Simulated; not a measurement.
# BN: a line through a two-coordinate scan, part 2 of 2

How does the energy of BN (F-43m, No. 216; 2 atoms in the cell) vary with equal normal strain along x and y, at amplitude of mode 4 (1025 cm⁻¹) = −0.036 Å?

DFT PBE, scalar-relativistic, plane waves, PAW. Earlier steps stand in the parts before.

### 10 Changed: xc r2scan, dispersion d3bj, ecutwfc left out

Input file input.yaml:

```yaml
crystal:
  lattice:
    - [0.0, 1.812081026, 1.8604635894]
    - [1.8604635894, 0.0, 1.8604635894]
    - [1.8604635894, 1.812081026, 0.0]
  atoms:
    - { symbol: B, position: [0.0099333307, -0.0099333307, -0.0099333307] }
    - { symbol: "N", position: [0.7423338827, 0.7576661173, 0.7576661173] }
kpoints:
  mp_grid: { grid: [12, 12, 12] }
hamiltonian:
  xc: r2scan
  pseudopotentials: { kind: paw, paw: { folder: soft_1 } }
  dispersion: d3bj
scf:
  occupations: { method: gaussian, width: 0.05 }
output:
  forces: true
  eigenvalues: true
  stress: true
```

Command:

```bash
dft run input.yaml --threads 1 --pin off --max-ram 2048MiB --backend cpu --events-out ev --progress --plain --runs-dir out
```

What it wrote:

```text
Warning: the engine holds no damping parameters fitted to this dispersion correction and functional, so the run takes those fitted to r2scan beside the three-body term, which d3bj leaves out (hamiltonian.dispersion, under Limitations)
Warning: RAYON_NUM_THREADS=1 ignored (pool sized by the plan → 1); use --threads N
Engine: dft, aarch64-unknown-linux-gnu
Pseudopotentials: kind: paw
Pseudopotential: B, paw, valence charge 3, recommended cutoff 500 eV (meta_gga), <dir>
Pseudopotential: N, paw, valence charge 5, recommended cutoff 500 eV (meta_gga), <dir>
Functional definition: r2SCAN
  parameter k0 = 0.174
  parameter k1 = 0.065
  parameter a1 = 4.9479
  exchange = r2scan_x(k0 = k0, k1 = k1, a1 = a1)
  correlation = r2scan_c
Crystal: 2 atoms, lattice volume = 12.544 Å³
Basis set: ecut = 500 eV, 331 PW (Γ), exchange–correlation on 80×80×80 points (64 copies of the dense FFT grid, shifted against one another)
Bands: 8, of which v1, the nominal top of the filled ones, is band 4 counted from 1 (3 counted from 0)
Symmetry: 2 space group operations
Space group: C2 (ITA 5), of the structure as read, at distance tolerance 2.3e-5 Å
k-points: 476 of 1728 (time reversal used)
Non-local potential: B, projectors of the file, l = 0: 2, l = 1: 2, l = 2: 1
Non-local potential: N, projectors of the file, l = 0: 2, l = 1: 2, l = 2: 1
PAW form: soft (Blöchl's): semilocal exchange-correlation on the pseudo side does not see the compensation charge
PAW frozen core: B, regenerated for the run's functional (the file was generated under x = pbe(κ = 0.804, μ = 0.2195149727645171), c = pbe(β = 0.06672455060314922))
PAW frozen core: N, regenerated for the run's functional (the file was generated under x = pbe(κ = 0.804, μ = 0.2195149727645171), c = pbe(β = 0.06672455060314922))
PAW one-centre angular grid: B, 302 points (default); XC on 223 of its mesh's 2233 points in the sphere
PAW one-centre angular grid: N, 302 points (default); XC on 160 Gauss nodes
Initial density: superposition of atomic densities (chi_scale 0.1, normalization cell, long waves kept (reshape's long-wave potential 0.00 eV rms))
Initial wavefunctions: pseudopotential atomic-orbital guess
Functional: x = r2scan, c = r2scan; τ floored in thin density (d = 2e-4 eV/Å³)
SCF iter   1: F=—  HF=-544.306232 eV  |F-HF|=—  |Δ(HF+E_count)|=         —  Δρ=1.34e-1  dr2=1.86e0  dr2_τ=4.28e-1  ethr=3.10e-3  ⟨swp⟩=4.7  Hψ=25248  notcnv=0
preconditioner: auto → none  [insulator: Δε(μ)=4.886 eV  Ē_g=20.751 eV  σ=0.050 eV  W_gap=1.00  n_scr=0 (ndim 8)  ℏωp=29.7 eV  f_vac=0.000  D(μ)=0.00/eV (n_scr^D=0)  ε∞_Penn≈3.0]
SCF iter   2: F=—  HF=-544.053047 eV  |F-HF|=—  |Δ(HF+E_count)|=   2.53e-1  Δρ=5.93e-2  dr2=2.16e-1  dr2_τ=5.92e-2  ethr=3.10e-3  ⟨swp⟩=2.0  Hψ=11426  notcnv=0
SCF iter   3: F=—  HF=-544.075139 eV  |F-HF|=—  |Δ(HF+E_count)|=   2.21e-2  Δρ=2.39e-2  dr2=3.90e-2  dr2_τ=3.70e-3  ethr=2.70e-3  ⟨swp⟩=2.0  Hψ=5731  notcnv=0
SCF iter   4: F=—  HF=-544.081111 eV  |F-HF|=—  |Δ(HF+E_count)|=   5.97e-3  Δρ=2.23e-3  dr2=2.29e-4  dr2_τ=4.37e-5  ethr=4.87e-4  ⟨swp⟩=3.0  Hψ=7620  notcnv=0
SCF iter   5: F=—  HF=-544.081234 eV  |F-HF|=—  |Δ(HF+E_count)|=   1.23e-4  Δρ=3.34e-4  dr2=1.03e-5  dr2_τ=5.40e-7  ethr=2.86e-6  ⟨swp⟩=2.5  Hψ=5932  notcnv=0
SCF iter   6: F=—  HF=-544.081236 eV  |F-HF|=—  |Δ(HF+E_count)|=   2.18e-6  Δρ=2.54e-5  dr2=4.06e-8  dr2_τ=4.19e-9  ethr=1.25e-9  ⟨swp⟩=4.3  Hψ=23129  notcnv=0
SCF iter   7: F=-544.081236 eV  HF=-544.081236 eV  |F-HF|=4.25e-10  |Δ(HF+E_count)|=   2.07e-8  Δρ=3.37e-6  dr2=8.82e-10  dr2_τ=1.18e-10  ethr=5.07e-10  ⟨swp⟩=2.1  Hψ=13270  notcnv=0
SCF 1 converged in 7 iterations: F = -544.081236 eV  dr2 = 8.82e-10
SCF converged after 7 iterations
Free energy (F): -544.081236 eV
Harris-Foulkes:  -544.081236 eV  (|F-HF|=4.25e-10)
Internal energy: -544.081236 eV  (E = F + TS)
E sigma→0 (E₀):  -544.081236 eV
Fermi energy:    12.629584 eV
--- Per-component energies (eV) ---
  E_band       = 16.695663
  E_kinetic    = 180.422112
  E_local      = -165.218986  (includes V_loc(G=0)·N_el)
  E_nonlocal   = 41.407629
  E_hartree    = 51.169123
  E_xc         = -91.043178
  E_vxc        = -125.318292  (∫ρ·V_xc dr)
  E_paw        = -209.457638  (= ΣΔE_a)
  E_vpaw       = -23.798565  (= ΣTr[D̂ρ^β])
  E_aug_tail   = -0.000002  (compensation charges beyond the density's cutoff)
  E_vtau       = 6.863198  (kinetic-family band-sum trace: ∫τ·v_τ [+ j·A + Jᵃ·Aᵃ] dr)
  E_ewald      = -351.127271
  E_disp       = -0.185017  (pairwise vdW)
  E_core_change = -0.048007  (= ΣΔE_core)
  E_smearing   = -0.000000  (= −TS)
  E_closure    = -0.000000  (closes the sum)
  Σ components = -544.081236   (vs F -544.081236, Δ=0.00e0)
--- Forces (eV/Å), atoms counted from 1 ---
  atom   1  B      1.32004159     0.00000000     0.00000000
  atom   2  N     -1.32003422     0.00000000     0.00000000
  max |Σ_I F_I| component: 7.38e-6 eV/Å
--- Stress (GPa, compression-positive) ---
      -29.168087       0.000000       0.000000
        0.000000     -13.753253      -1.930361
        0.000000      -1.930361     -29.063245
  P = ⅓ Tr σ = -23.9949 GPa (-239.949 kbar)
--- Band table (eV; the first three rows and the last of 476) ---
  k-point 0: bands = ["-10.5587", "9.4692", "10.0118", "10.6288", "18.9070", "19.2642", "19.8130", "20.1088"]
  k-point 1: bands = ["-10.3919", "9.2682", "9.3768", "10.1781", "19.0376", "19.6107", "20.0869", "20.6502"]
  k-point 2: bands = ["-9.8990", "7.2264", "8.9348", "9.6985", "19.2376", "20.1149", "20.7396", "22.0961"]
  k-point 475: bands = ["-5.3284", "0.9800", "5.4029", "5.4188", "15.0609", "19.6129", "28.2474", "28.6760"]
```

Wall time 13 s (1 thread of Arm Neoverse V1, shared host); peak memory 0.39 GiB.

| run | ending | energy change | pressure (GPa) | gap (eV) | force (eV/Å) | cycles | time |
| --- | --- | --- | --- | --- | --- | --- | --- |
| step 9 | converged | - | -16.7 | 3.51 | 1.32 | 7 | 7.3 s |
| variant | converged | not comparable | -24.0 | 4.00 | 1.32 | 7 | 13 s |

Total energies don't compare across a change of functional; the pressure goes from -16.7 to -24.0 GPa and the gap on the mesh goes from 3.51 to 4.00 eV. The dispersion term and cutoff changed too. Cost: 13 s against 7.3 s.

### 11 Point (−0.036 Å, 4.00 %)

Input file input.yaml:

```yaml
crystal:
  lattice:
    - [0.0, 1.812081026, 1.884564267]
    - [1.884564267, 0.0, 1.884564267]
    - [1.884564267, 1.812081026, 0.0]
  atoms:
    - { symbol: B, position: [0.0099333307, -0.0099333307, -0.0099333307] }
    - { symbol: "N", position: [0.7423338827, 0.7576661173, 0.7576661173] }
basis:
  ecutwfc: 520.0
kpoints:
  mp_grid: { grid: [12, 12, 12] }
hamiltonian:
  xc: pbe
  pseudopotentials: { kind: paw, paw: { folder: soft_1 } }
scf:
  occupations: { method: gaussian, width: 0.05 }
output:
  forces: true
  stress: true
  eigenvalues: true
```

Command:

```bash
dft run input.yaml --threads 1 --pin off --max-ram 2048MiB --backend cpu --events-out ev --progress --plain --runs-dir out
```

What it wrote (excerpt; [...] marks lines left out):

```text
Warning: RAYON_NUM_THREADS=1 ignored (pool sized by the plan → 1); use --threads N
[...]
[... 4 set-up lines as earlier in the session ...]
[...]
Crystal: 2 atoms, lattice volume = 12.872 Å³
Basis set: ecut = 520 eV, 331 PW (Γ), exchange–correlation on 40×40×40 points (8 copies of the dense FFT grid, shifted against one another)
Bands: 8, of which v1, the nominal top of the filled ones, is band 4 counted from 1 (3 counted from 0)
[... 2 set-up lines as earlier in the session ...]
k-points: 476 of 1728 (time reversal used)
[...]
SCF iter   1: F=—  HF=-542.680984 eV  |F-HF|=—  |Δ(HF+E_count)|=         —  Δρ=1.29e-1  dr2=1.81e0  ethr=3.10e-3  ⟨swp⟩=4.3  Hψ=24258  notcnv=0
[...]
SCF iter   6: F=-542.138659 eV  HF=-542.138659 eV  |F-HF|=2.48e-9  |Δ(HF+E_count)|=   5.36e-6  Δρ=1.92e-5  dr2=1.85e-8  ethr=1.25e-9  ⟨swp⟩=3.9  Hψ=20009  notcnv=0
[...]
SCF converged after 6 iterations
Free energy (F): -542.138659 eV
[...]
E sigma→0 (E₀):  -542.138659 eV
Fermi energy:    12.092879 eV
[...]
--- Forces (eV/Å), atoms counted from 1 ---
  atom   1  B      1.23838463     0.00000000     0.00000000
  atom   2  N     -1.23837371     0.00000000     0.00000000
[...]
--- Stress (GPa, compression-positive) ---
      -31.145731      -0.000000       0.000000
       -0.000000     -10.245029      -1.899819
        0.000000      -1.899818     -31.096823
  P = ⅓ Tr σ = -24.1625 GPa (-241.625 kbar)
--- Band table (eV; the first three rows and the last of 476) ---
  k-point 0: bands = ["-9.4528", "9.2838", "9.7615", "10.4203", "17.8248", "18.2140", "18.7606", "18.8796"]
[...]
```

It took 7.5 s on 1 thread of Arm Neoverse V1, shared host; peak memory 0.36 GiB.

That is 145 meV from the zero.

### 12 What came out

The summary covers parts 1 to 2.

| equal normal strain along x and y (%) | step | energy (meV) | slope (meV per %) | pressure (GPa) | band gap on the k-mesh (eV) | largest force on an atom (eV/Å) |
| --- | --- | --- | --- | --- | --- | --- |
| −4.00 | 3 | 176 | −65 | 36 | 3.74 | 1.76 |
| −2.67 | 4 | 105 | −42 | 23 | 3.80 | 1.67 |
| −1.33 | 6 | 63 | −21 | 12 | 3.85 | 1.58 |
| 0.00 | 7 | 48 | −2 | 1 | 3.88 | 1.49 |
| 1.33 | 8 | 58 | 16 | −8 | 3.69 | 1.41 |
| 2.67 | 9 | 91 | 33 | −17 | 3.52 | 1.32 |
| 4.00 | 11 | 145 | 48 | −24 | 3.35 | 1.24 |

Energies count from the relaxed high-symmetry cell. Slopes come from the forces (and the stress, where the cell changes), not from differences of energies.

| run | outcome |
| --- | --- |
| step 5, run with xc revpbe, lower_state_search full, ecutwfc left out (against step 4) | converged; the pressure goes from 23.4 to 28.2 GPa |
| step 10, run with xc r2scan, dispersion d3bj, ecutwfc left out (against step 9) | converged; the pressure goes from -16.7 to -24.0 GPa; the gap on the mesh goes from 3.51 to 4.00 eV |

The lowest point of the line is at 0.00 %, 48 meV from the zero. Energies and slopes round the minimum, fitted together, put the minimum at 0.113 %, with a curvature of about 14 meV per %². The well is lopsided: two grid steps out, the energy rises by 57 meV towards smaller values and 43 meV towards larger ones. The highest point computed, at −4.00 %, lies 128 meV above the lowest. This is one cut through a surface in two coordinates; the map's lowest point lies off it.

These are semilocal Kohn-Sham gaps, which aren't the measured quantity. Such gaps usually fall short of the measured ones.
